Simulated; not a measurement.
# ZnNi: a line through a two-coordinate scan

Aim: follow the energy of ZnNi (P4/mmm, No. 123; 2 atoms in the cell) along one coordinate, lattice constant c, with the other held at lattice constant a (and b) = 2.627 Å.

Program: an electronic-structure code. Level of theory: DFT PBE, scalar-relativistic, plane waves, PAW. These are calculated values, not measurements.

## (1) Starting point

Symmetry: P4/mmm, No. 123, tetragonal system. Conventional cell: a = 2.708 Å, b = 2.708 Å, c = 3.292 Å, α = 90.00°, β = 90.00°, γ = 90.00°. Zn (site symmetry 4/mmm) has 8 Ni at 2.53 Å and 4 Zn at 2.71 Å as nearest neighbours. Ni (site symmetry 4/mmm) is surrounded by 8 Zn at 2.53 Å and 4 Ni at 2.71 Å.

Coordinates:

```
CELL_PARAMETERS angstrom
1.90324 -1.91469 0.21045
1.90324 1.91469 0.21045
-0.36180 0.00000 3.27225
ATOMIC_POSITIONS crystal
Zn 0.50000 0.50000 0.50000
Ni 0.00000 0.00000 0.00000
```

It goes back to a database entry, which need not be the stable form.

This cell was relaxed beforehand with the same method: volume 12.07 Å³/atom, gap on the mesh none (metal).

## (2) Plan of the line

The energy is mapped over the lattice constants a and c of the conventional cell.

- lattice constant a (and b): 7 values from 2.627 to 2.789 Å
- lattice constant c: 7 values from 3.029 to 3.556 Å

Nothing else is relaxed (symmetry fixes all fractional coordinates). Energies count from the relaxed crystal. Points are written as (first, second).

## (3) Grid point (2.627 Å, 3.029 Å)

The input, input.yaml:

```yaml
crystal:
  lattice:
    - [1.8461759755, -1.8572868923, 0.2041385733]
    - [1.8461759755, 1.8572868923, 0.2041385733]
    - [-0.3328527077, 0.0, 3.0104548685]
  atoms:
    - { symbol: Zn, position: [0.5, 0.5, 0.5] }
    - { symbol: Ni, position: [0.0, 0.0, 0.0] }
basis:
  ecutwfc: 520.0
kpoints:
  mp_grid: { grid: [16, 16, 14] }
hamiltonian:
  xc: pbe
scf:
  occupations: { method: gaussian, width: 0.15 }
output:
  forces: true
  stress: true
  eigenvalues: true
```

Launch:

```sh
dft run input.yaml --threads 2 --pin off --max-ram 4096MiB --backend cpu --events-out ev --progress --plain --runs-dir out
```

Log, shortened:

```text
Warning: 4 symmetry operations that the atoms keep within the bar at which the run's group was sought (crystal.symmetry.tolerance 1.0e-5, or twice it) were not taken beside the 4 unitary ones that the detection took (of a slab, those that keep its plane). If the more symmetric cell is [...]
Warning: RAYON_NUM_THREADS=2 ignored (pool sized by the plan → 2); use --threads N
[...]
Pseudopotentials: kind: paw
Pseudopotential: Zn, paw, valence charge 12, recommended cutoff 420 eV (normal), Zn.paw
Pseudopotential: Ni, paw, valence charge 18, recommended cutoff 420 eV (normal), Ni.paw
Functional definition: PBE
[...]
Crystal: 2 atoms, lattice volume = 20.897 Å³
Basis set: ecut = 520 eV, 575 PW (Γ), exchange–correlation on 40×40×48 points (8 copies of the dense FFT grid, shifted against one another)
Bands: 19, of which v1, the nominal top of the filled ones, is band 15 counted from 1 (14 counted from 0)
Symmetry: 4 space group operations
Space group: C2/m (ITA 12), of the structure as read, at distance tolerance 2.8e-5 Å
k-points: 962 of 3584
[...]
SCF iter   1: F=—  HF=-9158.991217 eV  |F-HF|=—  |Δ(HF+E_count)|=         —  Δρ=3.77e-3  dr2=1.47e-3  ethr=1.77e-3  ⟨swp⟩=5.5  Hψ=88582  notcnv=0
[...]
SCF iter   6: F=-9158.991193 eV  HF=-9158.991193 eV  |F-HF|=2.37e-8  |Δ(HF+E_count)|=   1.86e-7  Δρ=1.93e-5  dr2=2.90e-8  ethr=3.33e-10  ⟨swp⟩=7.3  Hψ=101939  notcnv=0
[...]
SCF converged after 6 iterations
Free energy (F): -9158.991193 eV
[...]
E sigma→0 (E₀):  -9158.988182 eV
Entropy (-TS):   -0.006021 eV (-3.011 meV/atom)
Fermi energy:    18.064806 eV
[...]
--- Forces (eV/Å), atoms counted from 1 ---
  atom   1  Zn     0.00000000     0.00000000     0.00000000
  atom   2  Ni    -0.00000000     0.00000000     0.00000000
[...]
--- Stress (GPa, compression-positive) ---
       29.693287      -0.000000      -0.195692
       -0.000000      29.690722       0.000000
       -0.195692       0.000000      31.428131
  P = ⅓ Tr σ = 30.2707 GPa (302.707 kbar)
--- Band table (eV; the first three rows and the last of 962) ---
  k-point 0: bands = ["-85.1138", "-45.5319", "-45.4987", "-45.4987", "6.7811", "9.8056", "9.8601", "10.9131", "10.9133", "11.1245", "15.2926", "15.5538", "16.9669", "16.9669", "17.1626", "22.3827", "27.8785", "27.8788", "29.2419"]
[...]
```

Run time: 8.4 s. Hardware: 2 threads of Intel Xeon Platinum 8488C (Sapphire Rapids), shared host; peak memory 0.75 GiB.

Energy on the map's scale: 135 meV/atom.

## (4) Changing settings: xc revpbe, accuracy low

input.yaml, as its differences from that of step 3:

```diff
@@ -13,3 +13,3 @@
 hamiltonian:
-  xc: pbe
+  xc: revpbe
 scf:
@@ -18,3 +18,4 @@
   forces: true
+  eigenvalues: true
   stress: true
-  eigenvalues: true
+accuracy: low
```

Launch:

```sh
dft run input.yaml --threads 2 --pin off --max-ram 4096MiB --backend cpu --events-out ev --progress --plain --runs-dir out
```

Log, shortened:

```text
Warning: 4 symmetry operations that the atoms keep within the bar at which the run's group was sought (crystal.symmetry.tolerance 1.0e-5, or twice it) were not taken beside the 4 unitary ones that the detection took (of a slab, those that keep its plane). If the more symmetric cell is [...]
Warning: RAYON_NUM_THREADS=2 ignored (pool sized by the plan → 2); use --threads N
[...]
[... 3 set-up lines as earlier in the session ...]
Functional definition: revPBE
[...]
Crystal: 2 atoms, lattice volume = 20.897 Å³
Basis set: ecut = 520 eV, 575 PW (Γ), exchange–correlation on 40×40×48 points (8 copies of the dense FFT grid, shifted against one another)
Bands: 19, of which v1, the nominal top of the filled ones, is band 15 counted from 1 (14 counted from 0)
[... 2 set-up lines as earlier in the session ...]
k-points: 962 of 3584
[...]
SCF iter   1: F=—  HF=-9166.316588 eV  |F-HF|=—  |Δ(HF+E_count)|=         —  Δρ=5.70e-3  dr2=2.37e-3  ethr=1.77e-3  ⟨swp⟩=5.5  Hψ=88592  notcnv=0
[...]
SCF iter   6: F=-9166.316592 eV  HF=-9166.316592 eV  |F-HF|=1.57e-8  |Δ(HF+E_count)|=   4.79e-7  Δρ=1.52e-5  dr2=2.71e-8  ethr=3.33e-10  ⟨swp⟩=7.4  Hψ=103573  notcnv=0
[...]
SCF converged after 6 iterations
Free energy (F): -9166.316592 eV
[...]
E sigma→0 (E₀):  -9166.313583 eV
Entropy (-TS):   -0.006016 eV (-3.008 meV/atom)
Fermi energy:    18.164951 eV
[...]
--- Forces (eV/Å), atoms counted from 1 ---
  atom   1  Zn     0.00000000     0.00000000     0.00000000
  atom   2  Ni    -0.00000000     0.00000000     0.00000000
[...]
--- Stress (GPa, compression-positive) ---
       33.906715      -0.000000      -0.185253
       -0.000000      33.905661       0.000000
       -0.185253       0.000000      35.548017
  P = ⅓ Tr σ = 34.4535 GPa (344.535 kbar)
--- Band table (eV; the first three rows and the last of 962) ---
  k-point 0: bands = ["-85.1177", "-45.4798", "-45.4467", "-45.4467", "6.8879", "9.9099", "9.9634", "11.0177", "11.0179", "11.2282", "15.3957", "15.6529", "17.0670", "17.0671", "17.2614", "22.4978", "28.0033", "28.0035", "29.3263"]
[...]
```

Run time: 8.8 s. Hardware: 2 threads of Intel Xeon Platinum 8488C (Sapphire Rapids), shared host; peak memory 0.74 GiB.

| run | ending | energy change | pressure (GPa) | gap (eV) | force (eV/Å) | cycles | time |
| --- | --- | --- | --- | --- | --- | --- | --- |
| step 3 | converged | - | 30.3 | 0.00 | 0.00 | 6 | 8.4 s |
| variant | converged | not comparable | 34.5 | 0.00 | 0.00 | 6 | 8.8 s |

A change of functional puts the total energy on another scale; the pressure goes from 30.3 to 34.5 GPa. At this fixed cell a higher pressure means that this functional prefers a larger volume than the reference, as the revised PBE forms tend to.

## (5) Grid point (2.627 Å, 3.117 Å)

input.yaml, as its differences from that of step 3:

```diff
@@ -2,5 +2,5 @@
   lattice:
-    - [1.8461759755, -1.8572868923, 0.2041385733]
-    - [1.8461759755, 1.8572868923, 0.2041385733]
-    - [-0.3328527077, 0.0, 3.0104548685]
+    - [1.8461759278, -1.8572868923, 0.2041390041]
+    - [1.8461759278, 1.8572868923, 0.2041390041]
+    - [-0.3425015679, 0.0, 3.0977230728]
   atoms:
```

Launch:

```sh
dft run input.yaml --threads 2 --pin off --max-ram 4096MiB --backend cpu --events-out ev --progress --plain --runs-dir out
```

Log, shortened:

```text
Warning: 4 symmetry operations that the atoms keep within the bar at which the run's group was sought (crystal.symmetry.tolerance 1.0e-5, or twice it) were not taken beside the 4 unitary ones that the detection took (of a slab, those that keep its plane). If the more symmetric cell is [...]
Warning: RAYON_NUM_THREADS=2 ignored (pool sized by the plan → 2); use --threads N
[...]
[... 4 set-up lines as earlier in the session ...]
[...]
Crystal: 2 atoms, lattice volume = 21.503 Å³
Basis set: ecut = 520 eV, 575 PW (Γ), exchange–correlation on 40×40×48 points (8 copies of the dense FFT grid, shifted against one another)
Bands: 19, of which v1, the nominal top of the filled ones, is band 15 counted from 1 (14 counted from 0)
[... 2 set-up lines as earlier in the session ...]
k-points: 962 of 3584
[...]
SCF iter   1: F=—  HF=-9159.093924 eV  |F-HF|=—  |Δ(HF+E_count)|=         —  Δρ=2.89e-3  dr2=9.96e-4  ethr=1.77e-3  ⟨swp⟩=5.5  Hψ=87461  notcnv=0
[...]
SCF iter   6: F=-9159.094096 eV  HF=-9159.094096 eV  |F-HF|=2.20e-8  |Δ(HF+E_count)|=   9.04e-8  Δρ=2.05e-5  dr2=5.69e-8  ethr=3.33e-10  ⟨swp⟩=5.3  Hψ=96741  notcnv=0
[...]
SCF converged after 6 iterations
Free energy (F): -9159.094096 eV
[...]
E sigma→0 (E₀):  -9159.091134 eV
Entropy (-TS):   -0.005924 eV (-2.962 meV/atom)
Fermi energy:    17.398222 eV
[...]
--- Forces (eV/Å), atoms counted from 1 ---
  atom   1  Zn     0.00000000     0.00000000    -0.00000000
  atom   2  Ni     0.00000000     0.00000000     0.00000000
[...]
--- Stress (GPa, compression-positive) ---
       22.398697      -0.000000      -0.084607
       -0.000000      22.404843       0.000000
       -0.084607       0.000000      23.142282
  P = ⅓ Tr σ = 22.6486 GPa (226.486 kbar)
--- Band table (eV; the first three rows and the last of 962) ---
  k-point 0: bands = ["-85.6800", "-46.1107", "-46.0557", "-46.0557", "6.3848", "9.2833", "9.3549", "10.3476", "10.3478", "10.5716", "14.7289", "14.9777", "16.3770", "16.3771", "16.6161", "21.0886", "27.4911", "27.4913", "27.7938"]
[...]
```

It took 7.6 s on 2 threads of Intel Xeon Platinum 8488C (Sapphire Rapids), shared host; peak memory 0.77 GiB.

Energy on the map's scale: 84 meV/atom.

## (6) Grid point (2.627 Å, 3.204 Å)

input.yaml, as its differences from that of step 5:

```diff
@@ -2,5 +2,5 @@
   lattice:
-    - [1.8461759278, -1.8572868923, 0.2041390041]
-    - [1.8461759278, 1.8572868923, 0.2041390041]
-    - [-0.3425015679, 0.0, 3.0977230728]
+    - [1.8461758802, -1.8572868923, 0.2041394349]
+    - [1.8461758802, 1.8572868923, 0.2041394349]
+    - [-0.3521504281, 0.0, 3.1849912772]
   atoms:
```

Launch:

```sh
dft run input.yaml --threads 2 --pin off --max-ram 4096MiB --backend cpu --events-out ev --progress --plain --runs-dir out
```

Log, shortened:

```text
Warning: 4 symmetry operations that the atoms keep within the bar at which the run's group was sought (crystal.symmetry.tolerance 1.0e-5, or twice it) were not taken beside the 4 unitary ones that the detection took (of a slab, those that keep its plane). If the more symmetric cell is [...]
Warning: RAYON_NUM_THREADS=2 ignored (pool sized by the plan → 2); use --threads N
[...]
[... 4 set-up lines as earlier in the session ...]
[...]
Crystal: 2 atoms, lattice volume = 22.109 Å³
Basis set: ecut = 520 eV, 591 PW (Γ), exchange–correlation on 40×40×48 points (8 copies of the dense FFT grid, shifted against one another)
Bands: 19, of which v1, the nominal top of the filled ones, is band 15 counted from 1 (14 counted from 0)
[... 2 set-up lines as earlier in the session ...]
k-points: 962 of 3584
[...]
SCF iter   1: F=—  HF=-9159.167070 eV  |F-HF|=—  |Δ(HF+E_count)|=         —  Δρ=2.11e-3  dr2=5.29e-4  ethr=1.77e-3  ⟨swp⟩=5.3  Hψ=85539  notcnv=0
[...]
SCF iter   6: F=-9159.167307 eV  HF=-9159.167307 eV  |F-HF|=1.23e-8  |Δ(HF+E_count)|=   2.81e-8  Δρ=1.29e-5  dr2=2.51e-8  ethr=3.33e-10  ⟨swp⟩=6.4  Hψ=93588  notcnv=0
[...]
SCF converged after 6 iterations
Free energy (F): -9159.167307 eV
[...]
E sigma→0 (E₀):  -9159.164106 eV
Entropy (-TS):   -0.006401 eV (-3.201 meV/atom)
Fermi energy:    16.772547 eV
[...]
--- Forces (eV/Å), atoms counted from 1 ---
  atom   1  Zn    -0.00000000     0.00000000    -0.00000000
  atom   2  Ni     0.00000000     0.00000000     0.00000000
[...]
--- Stress (GPa, compression-positive) ---
       16.289803      -0.000000       0.061688
       -0.000000      16.308520       0.000000
        0.061688       0.000000      15.727589
  P = ⅓ Tr σ = 16.1086 GPa (161.086 kbar)
--- Band table (eV; the first three rows and the last of 962) ---
  k-point 0: bands = ["-86.2125", "-46.6558", "-46.5792", "-46.5792", "6.0111", "8.7806", "8.8710", "9.8124", "9.8126", "10.0421", "14.2023", "14.4263", "15.8243", "15.8243", "16.1038", "19.8997", "26.4134", "27.1264", "27.1267"]
[...]
```

It took 9.8 s on 2 threads of Intel Xeon Platinum 8488C (Sapphire Rapids), shared host; peak memory 0.77 GiB.

Energy on the map's scale: 47 meV/atom.

## (7) Grid point (2.627 Å, 3.292 Å)

input.yaml, as its differences from that of step 6:

```diff
@@ -2,5 +2,5 @@
   lattice:
-    - [1.8461758802, -1.8572868923, 0.2041394349]
-    - [1.8461758802, 1.8572868923, 0.2041394349]
-    - [-0.3521504281, 0.0, 3.1849912772]
+    - [1.8461758326, -1.8572868923, 0.2041398657]
+    - [1.8461758326, 1.8572868923, 0.2041398657]
+    - [-0.3617980267, 0.0, 3.2722480715]
   atoms:
```

Launch:

```sh
dft run input.yaml --threads 2 --pin off --max-ram 4096MiB --backend cpu --events-out ev --progress --plain --runs-dir out
```

Log, shortened:

```text
[...]
SCF converged after 6 iterations
Free energy (F): -9159.214254 eV
[...]
E sigma→0 (E₀):  -9159.210523 eV
Entropy (-TS):   -0.007461 eV (-3.731 meV/atom)
Fermi energy:    16.188796 eV
[...]
--- Forces (eV/Å), atoms counted from 1 ---
  atom   1  Zn     0.00000000     0.00000000     0.00000000
  atom   2  Ni     0.00000000     0.00000000     0.00000000
[...]
--- Stress (GPa, compression-positive) ---
       11.109370       0.000000       0.201715
        0.000000      11.141248       0.000000
        0.201715       0.000000       9.297299
  P = ⅓ Tr σ = 10.5160 GPa (105.160 kbar)
--- Band table (eV; the first three rows and the last of 962) ---
  k-point 0: bands = ["-86.7136", "-47.1671", "-47.0728", "-47.0728", "5.6582", "8.2969", "8.4075", "9.3051", "9.3052", "9.5353", "13.7080", "13.9006", "15.3066", "15.3066", "15.6212", "18.8063", "25.1031", "26.7828", "26.7830"]
[...]
```

Run time: 8.7 s. Hardware: 2 threads of Intel Xeon Platinum 8488C (Sapphire Rapids), shared host; peak memory 0.78 GiB.

That is 24 meV/atom from the zero.

## (8) Grid point (2.627 Å, 3.468 Å)

input.yaml, as its differences from that of step 7:

```diff
@@ -2,5 +2,5 @@
   lattice:
-    - [1.8461758326, -1.8572868923, 0.2041398657]
-    - [1.8461758326, 1.8572868923, 0.2041398657]
-    - [-0.3617980267, 0.0, 3.2722480715]
+    - [1.8461757373, -1.8572868923, 0.2041407275]
+    - [1.8461757373, 1.8572868923, 0.2041407275]
+    - [-0.3810970086, 0.0, 3.4467958904]
   atoms:
```

Launch:

```sh
dft run input.yaml --threads 2 --pin off --max-ram 4096MiB --backend cpu --events-out ev --progress --plain --runs-dir out
```

Log, shortened:

```text
[...]
SCF converged after 6 iterations
Free energy (F): -9159.242839 eV
[...]
E sigma→0 (E₀):  -9159.238204 eV
Entropy (-TS):   -0.009269 eV (-4.635 meV/atom)
Fermi energy:    15.134877 eV
[...]
--- Forces (eV/Å), atoms counted from 1 ---
  atom   1  Zn     0.00000000     0.00000000     0.00000000
  atom   2  Ni     0.00000000     0.00000000    -0.00000000
[...]
--- Stress (GPa, compression-positive) ---
        2.942454      -0.000000       0.462570
       -0.000000       2.999859      -0.000000
        0.462570      -0.000000      -1.197947
  P = ⅓ Tr σ = 1.5815 GPa (15.815 kbar)
--- Band table (eV; the first three rows and the last of 962) ---
  k-point 0: bands = ["-87.6432", "-48.1069", "-47.9931", "-47.9931", "5.0082", "7.3837", "7.5368", "8.3650", "8.3651", "8.5853", "12.7937", "12.9154", "14.3559", "14.3559", "14.7222", "16.8698", "22.6853", "26.1514", "26.1517"]
[...]
```

Run time: 8.6 s. Hardware: 2 threads of Intel Xeon Platinum 8488C (Sapphire Rapids), shared host; peak memory 0.8 GiB.

Energy on the map's scale: 9 meV/atom.

## (9) The run at (2.627 Å, 3.556 Å)

input.yaml, as its differences from that of step 8:

```diff
@@ -2,5 +2,5 @@
   lattice:
-    - [1.8461757373, -1.8572868923, 0.2041407275]
-    - [1.8461757373, 1.8572868923, 0.2041407275]
-    - [-0.3810970086, 0.0, 3.4467958904]
+    - [1.8461756897, -1.8572868923, 0.2041411583]
+    - [1.8461756897, 1.8572868923, 0.2041411583]
+    - [-0.3907458688, 0.0, 3.5340640948]
   atoms:
```

Launch:

```sh
dft run input.yaml --threads 2 --pin off --max-ram 4096MiB --backend cpu --events-out ev --progress --plain --runs-dir out
```

Log, shortened:

```text
[...]
SCF converged after 6 iterations
Free energy (F): -9159.229644 eV
[...]
E sigma→0 (E₀):  -9159.224535 eV
Entropy (-TS):   -0.010218 eV (-5.109 meV/atom)
Fermi energy:    14.655177 eV
[...]
--- Forces (eV/Å), atoms counted from 1 ---
  atom   1  Zn     0.00000000     0.00000000     0.00000000
  atom   2  Ni    -0.00000000     0.00000000     0.00000000
[...]
--- Stress (GPa, compression-positive) ---
       -0.181156      -0.000000       0.604255
       -0.000000      -0.109782      -0.000000
        0.604255      -0.000000      -5.586354
  P = ⅓ Tr σ = -1.9591 GPa (-19.591 kbar)
--- Band table (eV; the first three rows and the last of 962) ---
  k-point 0: bands = ["-88.0747", "-48.5396", "-48.4222", "-48.4222", "4.7083", "6.9528", "7.1270", "7.9277", "7.9279", "8.1401", "12.3698", "12.4540", "13.9187", "13.9187", "14.3029", "16.0116", "21.5737", "25.8609", "25.8611"]
[...]
```

Run time: 10 s. Hardware: 2 threads of Intel Xeon Platinum 8488C (Sapphire Rapids), shared host; peak memory 0.81 GiB.

On the map this point reads 16 meV/atom.

## (10) Results

| lattice constant c (Å) | step | energy (meV/atom) | slope (meV/atom per Å) | pressure (GPa) |
| --- | --- | --- | --- | --- |
| 3.029 | 3 | 135 | −677 | 30.3 |
| 3.117 | 5 | 84 | −498 | 22.6 |
| 3.204 | 6 | 47 | −338 | 16.1 |
| 3.292 | 7 | 24 | −200 | 10.5 |
| 3.380 | – | 11 | −79 | 5.7 |
| 3.468 | 8 | 9 | 27 | 1.6 |
| 3.556 | 9 | 16 | 122 | −2.0 |

Energies count from the relaxed crystal. Rows without a step come from runs not printed here or follow by symmetry. Slopes come from the forces and the stress, not from differences of energies.

| run | outcome |
| --- | --- |
| step 4, run with xc revpbe, accuracy low (against step 3) | converged; the pressure goes from 30.3 to 34.5 GPa |

In words: Along the line the energy is lowest at 3.468 Å, 9 meV/atom from the zero. Energies and slopes round the minimum, fitted together, put the minimum at 3.4445 Å, with a curvature of about 1200 meV/atom per Å². The highest point, at 3.029 Å, lies 126 meV/atom above the lowest. This is one cut through a surface in two coordinates; the map's lowest point lies off it. Spin polarisation was off, and a magnetic state may lie lower.
